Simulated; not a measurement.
# The cobalt atom (quartet): density functionals in def2-QZVPP

Aim: run the cobalt atom (quartet) with a set of functionals in one basis and compare levels, spin and time.

Method: def2-QZVPP, all electrons in the functionals, frozen cores in the correlation of double hybrids and RPA; program: unnamed code, Gaussian basis.

The runs, in order: SPW92, PBE, BLYP, revPBE, r2SCAN, B97M-V, PBE0, B3LYP, r2SCANh, r2SCAN0, BHLYP, CAM-B3LYP, wB97X-V, wB97M-V, HSE06, B2PLYP, PBE-QIDH.

## Step 1: The atom

A free atom, in its lowest state of this spin that the program finds.

1 atom, charge 0, spin multiplicity 4.

No dispersion term is added; B97M-V, wB97X-V, wB97M-V hold VV10 nonlocal correlation. B3LYP takes the VWN-RPA correlation. HSE06 is the plane-wave form.

## Step 2: SPW92 (unrestricted)

File in.yaml:

```yaml
crystal:
  periodic: [false, false, false]
  atoms:
    - {symbol: Co, position_ang: [0.000000, 0.000000, 0.000000]}
basis:
  gaussian: {orbitals: "def2-QZVPP.json"}
magnetization: {spin_polarized: true, initial_magnetization: 3}
hamiltonian: {xc: {name: SPW92}}
```

On the command line:

```console
dft run in.yaml --threads 1 --pin off --events-out ev --progress --plain --max-ram 2611MiB
```

Output:

```text
Functional definition: SPW92
  name "SPW92"
  cite "Dirac, Proc. Camb. Phil. Soc. 26, 376 (1930) doi:10.1017/S0305004100016108"
  cite "Slater, Phys. Rev. 81, 385 (1951) doi:10.1103/PhysRev.81.385"
  cite "Perdew & Wang, Phys. Rev. B 45, 13244 (1992) doi:10.1103/PhysRevB.45.13244"
  exchange = slater_x
  correlation = pw_c
536 factors; their error is unknown
mean field evaluation 1: about -37549.9421 eV, gradient 5.5e1 eV
mean field evaluation 2: about -37162.2300 eV, gradient 2.8e2 eV
mean field evaluation 4: about -37550.7562 eV, gradient 4.8e1 eV
mean field evaluation 8: about -37556.1750 eV, gradient 1.1e1 eV
mean field evaluation 16: about -37556.6128 eV, gradient 1.3e0 eV
mean field evaluation 32: about -37556.6141 eV, gradient 4.1e-2 eV
mean field evaluation 64: about -37556.6121 eV, gradient 4.8e-7 eV
mean field evaluation 96: about -37556.6121 eV, gradient 1.1e-2 eV
mean field evaluation 128: about -37556.6123 eV, gradient 2.9e-1 eV
mean field evaluation 160: about -37556.6145 eV, gradient 3.4e-5 eV
mean field evaluation 192: about -37556.6157 eV, gradient 1.2e-4 eV
mean field evaluation 224: about -37556.5537 eV, gradient 1.0e0 eV
mean field evaluation 256: about -37556.4943 eV, gradient 1.8e0 eV
mean field -37556.61566050 eV, -1380.1801687351 hartree, gradient 6.2e-6 eV, S^2 3.752191; 13 other end points of the search recorded, 0 dependent functions left out
reference -37556.61568897 eV, -1380.1801697813 hartree; 15, 12 occupied and 85, 88 virtual orbitals, 536 factors
Total energy: -37556.61568897 eV, -1380.1801697813 hartree
```

Wall time 16 s (1 thread of Intel Xeon, shared host).

From the report: ⟨S²⟩ of the determinant 3.752 (pure quartet: 3.75).

## Step 3: PBE (unrestricted)

in.yaml: that of step 2 with these lines changed.

```diff
@@ -7,2 +7,3 @@
 magnetization: {spin_polarized: true, initial_magnetization: 3}
-hamiltonian: {xc: {name: SPW92}}
+hamiltonian: {xc: {name: PBE}}
+output: {orbitals: {seedname: orbitals}}
```

Same command.

Output, shortened:

```text
Functional definition: PBE
  name "PBE"
  cite "Perdew, Burke & Ernzerhof, Phys. Rev. Lett. 77, 3865 (1996) doi:10.1103/PhysRevLett.77.3865"
  parent pbe
[...]
536 factors; their error is unknown
[...]
mean field -37620.18754333 eV, -1382.5163923386 hartree, gradient 2.1e-6 eV, S^2 3.751381; 15 other end points of the search recorded, 0 dependent functions left out
reference -37620.18757595 eV, -1382.5163935372 hartree; 15, 12 occupied and 85, 88 virtual orbitals, 536 factors
Total energy: -37620.18757595 eV, -1382.5163935372 hartree
```

Run time: 34 s. Hardware: 1 thread of Intel Xeon, shared host.

From the report: ⟨S²⟩ of the determinant 3.751 (pure quartet: 3.75).

## Step 4: BLYP (unrestricted)

in.yaml: that of step 3 with these lines changed.

```diff
@@ -7,3 +7,2 @@
 magnetization: {spin_polarized: true, initial_magnetization: 3}
-hamiltonian: {xc: {name: PBE}}
-output: {orbitals: {seedname: orbitals}}
+hamiltonian: {xc: {name: BLYP}}
```

The command is unchanged.

Output, shortened:

```text
Functional definition: BLYP
  name "BLYP"
  cite "Becke, Phys. Rev. A 38, 3098 (1988) doi:10.1103/PhysRevA.38.3098"
  cite "Lee, Yang & Parr, Phys. Rev. B 37, 785 (1988) doi:10.1103/PhysRevB.37.785"
[...]
536 factors; their error is unknown
[...]
mean field -37628.99785997 eV, -1382.8401655032 hartree, gradient 2.6e-6 eV, S^2 3.752801; 15 other end points of the search recorded, 0 dependent functions left out
reference -37628.99806565 eV, -1382.8401730616 hartree; 15, 12 occupied and 85, 88 virtual orbitals, 536 factors
Total energy: -37628.99806565 eV, -1382.8401730616 hartree
```

Run time: 38 s. Hardware: 1 thread of Intel Xeon, shared host.

From the report: ⟨S²⟩ of the determinant 3.753 (pure quartet: 3.75).

## Step 5: revPBE (unrestricted)

in.yaml: that of step 4 with these lines changed.

```diff
@@ -7,2 +7,2 @@
 magnetization: {spin_polarized: true, initial_magnetization: 3}
-hamiltonian: {xc: {name: BLYP}}
+hamiltonian: {xc: {name: revPBE}}
```

The command is unchanged.

Output, shortened:

```text
Functional definition: revPBE
  name "revPBE"
  cite "Zhang & Yang, Phys. Rev. Lett. 80, 890 (1998) doi:10.1103/PhysRevLett.80.890"
  cite "Perdew, Burke & Ernzerhof, Phys. Rev. Lett. 77, 3865 (1996) doi:10.1103/PhysRevLett.77.3865"
[...]
536 factors; their error is unknown
[...]
mean field -37624.13875440 eV, -1382.6615966670 hartree, gradient 1.8e-6 eV, S^2 3.752008; 31 other end points of the search recorded, 0 dependent functions left out
reference -37624.13879448 eV, -1382.6615981400 hartree; 15, 12 occupied and 85, 88 virtual orbitals, 536 factors
Total energy: -37624.13879448 eV, -1382.6615981400 hartree
```

Run time: 51 s. Hardware: 1 thread of Intel Xeon, shared host.

From the report: ⟨S²⟩ of the determinant 3.752 (pure quartet: 3.75).

## Step 6: r2SCAN (unrestricted)

in.yaml: that of step 5 with these lines changed.

```diff
@@ -7,2 +7,2 @@
 magnetization: {spin_polarized: true, initial_magnetization: 3}
-hamiltonian: {xc: {name: revPBE}}
+hamiltonian: {xc: {name: r2SCAN}}
```

Same command.

Output, shortened:

```text
Functional definition: r2SCAN
  name "r2SCAN"
  cite "Furness, Kaplan, Ning, Perdew & Sun, J. Phys. Chem. Lett. 11, 8208 (2020) doi:10.1021/acs.jpclett.0c02405"
  cite "Furness, Kaplan, Ning, Perdew & Sun, J. Phys. Chem. Lett. 11, 9248 (2020) doi:10.1021/acs.jpclett.0c03077"
  parent r2scan
[...]
536 factors; their error is unknown
[...]
mean field -37626.14907175 eV, -1382.7354744669 hartree, gradient 8.6e-7 eV, S^2 3.751215; 14 other end points of the search recorded, 0 dependent functions left out
reference -37626.14909125 eV, -1382.7354751835 hartree; 15, 12 occupied and 85, 88 virtual orbitals, 536 factors
Total energy: -37626.14909125 eV, -1382.7354751835 hartree
```

Wall time 96 s (1 thread of Intel Xeon, shared host).

From the report: ⟨S²⟩ of the determinant 3.751 (pure quartet: 3.75).

## Step 7: B97M-V (unrestricted)

in.yaml: that of step 6 with these lines changed.

```diff
@@ -7,2 +7,2 @@
 magnetization: {spin_polarized: true, initial_magnetization: 3}
-hamiltonian: {xc: {name: r2SCAN}}
+hamiltonian: {xc: {name: B97M-V}}
```

Same command.

Output, shortened:

```text
Functional definition: B97M-V
  name "B97M-V"
  cite "Mardirossian & Head-Gordon, J. Chem. Phys. 142, 074111 (2015) doi:10.1063/1.4907719"
  cite "Becke, J. Chem. Phys. 107, 8554 (1997) doi:10.1063/1.475007"
  cite "Vydrov & Van Voorhis, J. Chem. Phys. 133, 244103 (2010) doi:10.1063/1.3521275"
  # Of w^i u^j: cxij and so on, Table III.
[...]
  gx(w, u) = cx00 + cx01*u + cx02*u^2 + (cx10 + cx11*u)*w
  gss(w, u) = css00 + css02*u^2 + css10*w + (css32*w^3 + css42*w^4)*u^2
  gos(w, u) = cos00 + cos01*u + cos03*u^3 + cos10*w + cos32*w^3*u^2
[...]
      + integral(e_c_pw_mod_opposite_spin*gos(b97_w_opposite, b97_u_opposite)) + vv10(b, c)
536 factors; their error is unknown
[...]
mean field -37618.51443977 eV, -1382.4549069167 hartree, gradient 5.1e-6 eV, S^2 3.752506; 15 other end points of the search recorded, 0 dependent functions left out
reference -37618.51448551 eV, -1382.4549085976 hartree; 15, 12 occupied and 85, 88 virtual orbitals, 536 factors
Total energy: -37618.51448551 eV, -1382.4549085976 hartree
```

Run time: 2.8 min. Hardware: 1 thread of Intel Xeon, shared host; peak memory 0.27 GiB.

From the report: ⟨S²⟩ of the determinant 3.753 (pure quartet: 3.75).

## Step 8: PBE0 (unrestricted)

in.yaml: that of step 7 with these lines changed.

```diff
@@ -7,2 +7,3 @@
 magnetization: {spin_polarized: true, initial_magnetization: 3}
-hamiltonian: {xc: {name: B97M-V}}
+hamiltonian: {xc: {name: PBE0}}
+output: {orbitals: {seedname: orbitals}}
```

The command is unchanged.

Output:

```text
Functional definition: PBE0
  name "PBE0"
  cite "Adamo & Barone, J. Chem. Phys. 110, 6158 (1999) doi:10.1063/1.478522"
  cite "Perdew, Burke & Ernzerhof, Phys. Rev. Lett. 77, 3865 (1996) doi:10.1103/PhysRevLett.77.3865"
  parent pbe
  parameter a = 0.25
  parameter kappa = 0.804
  parameter beta = 0.06672455060314922
  exchange = (1 - a)*pbe_x(kappa = kappa, mu = beta*pi^2/3) + a*exact_x
  correlation = pbe_c(beta = beta)
655 factors; their error is unknown
mean field evaluation 1: about -37615.0028 eV, gradient 5.0e1 eV
mean field evaluation 2: about -37285.1106 eV, gradient 2.5e2 eV
mean field evaluation 4: about -37619.8596 eV, gradient 1.0e1 eV
mean field evaluation 8: about -37620.2288 eV, gradient 6.0e-1 eV
mean field evaluation 16: about -37620.3305 eV, gradient 4.5e-3 eV
mean field evaluation 32: about -37620.2975 eV, gradient 8.8e-1 eV
mean field -37620.33048215 eV, -1382.5216452432 hartree, gradient 5.0e-6 eV, S^2 3.750747; 6 other end points of the search recorded, 0 dependent functions left out
reference -37620.33051015 eV, -1382.5216462720 hartree; 15, 12 occupied and 85, 88 virtual orbitals, 655 factors
Total energy: -37620.33051015 eV, -1382.5216462720 hartree
```

It took 8 s on 1 thread of Intel Xeon, shared host.

From the report: ⟨S²⟩ of the determinant 3.751 (pure quartet: 3.75).

## Step 9: B3LYP (unrestricted)

in.yaml: that of step 8 with these lines changed.

```diff
@@ -7,3 +7,2 @@
 magnetization: {spin_polarized: true, initial_magnetization: 3}
-hamiltonian: {xc: {name: PBE0}}
-output: {orbitals: {seedname: orbitals}}
+hamiltonian: {xc: {name: B3LYP}}
```

Launched as before.

Output, shortened:

```text
Functional definition: B3LYP
  name "B3LYP"
  cite "Stephens, Devlin, Chabalowski & Frisch, J. Phys. Chem. 98, 11623 (1994) doi:10.1021/j100096a001"
  cite "Becke, Phys. Rev. A 38, 3098 (1988) doi:10.1103/PhysRevA.38.3098"
  cite "Lee, Yang & Parr, Phys. Rev. B 37, 785 (1988) doi:10.1103/PhysRevB.37.785"
  cite "Vosko, Wilk & Nusair, Can. J. Phys. 58, 1200 (1980) doi:10.1139/p80-159"
[...]
628 factors; their error is unknown
[...]
mean field -37627.85694166 eV, -1382.7982375285 hartree, gradient 4.5e-6 eV, S^2 3.751710; 6 other end points of the search recorded, 0 dependent functions left out
reference -37627.85710006 eV, -1382.7982433496 hartree; 15, 12 occupied and 85, 88 virtual orbitals, 628 factors
Total energy: -37627.85710006 eV, -1382.7982433496 hartree
```

It took 9.5 s on 1 thread of Intel Xeon, shared host.

From the report: ⟨S²⟩ of the determinant 3.752 (pure quartet: 3.75).

## Step 10: r2SCANh (unrestricted)

in.yaml: that of step 9 with these lines changed.

```diff
@@ -7,2 +7,2 @@
 magnetization: {spin_polarized: true, initial_magnetization: 3}
-hamiltonian: {xc: {name: B3LYP}}
+hamiltonian: {xc: {name: r2SCANh}}
```

The command is unchanged.

Output, shortened:

```text
Functional definition: r2SCANh
  name "r2SCANh"
  cite "Bursch, Neugebauer, Ehlert & Grimme, J. Chem. Phys. 156, 134105 (2022) doi:10.1063/5.0086040"
  cite "Furness, Kaplan, Ning, Perdew & Sun, J. Phys. Chem. Lett. 11, 8208 (2020) doi:10.1021/acs.jpclett.0c02405"
  cite "Furness, Kaplan, Ning, Perdew & Sun, J. Phys. Chem. Lett. 11, 9248 (2020) doi:10.1021/acs.jpclett.0c03077"
  parent r2scan
[...]
565 factors; their error is unknown
[...]
mean field -37625.69110554 eV, -1382.7186445191 hartree, gradient 1.1e-6 eV, S^2 3.750928; 20 other end points of the search recorded, 0 dependent functions left out
reference -37625.69112311 eV, -1382.7186451649 hartree; 15, 12 occupied and 85, 88 virtual orbitals, 565 factors
Total energy: -37625.69112311 eV, -1382.7186451649 hartree
```

Run time: 61 s. Hardware: 1 thread of Intel Xeon, shared host; peak memory 0.27 GiB.

From the report: ⟨S²⟩ of the determinant 3.751 (pure quartet: 3.75).

[end of part 1 of 2]
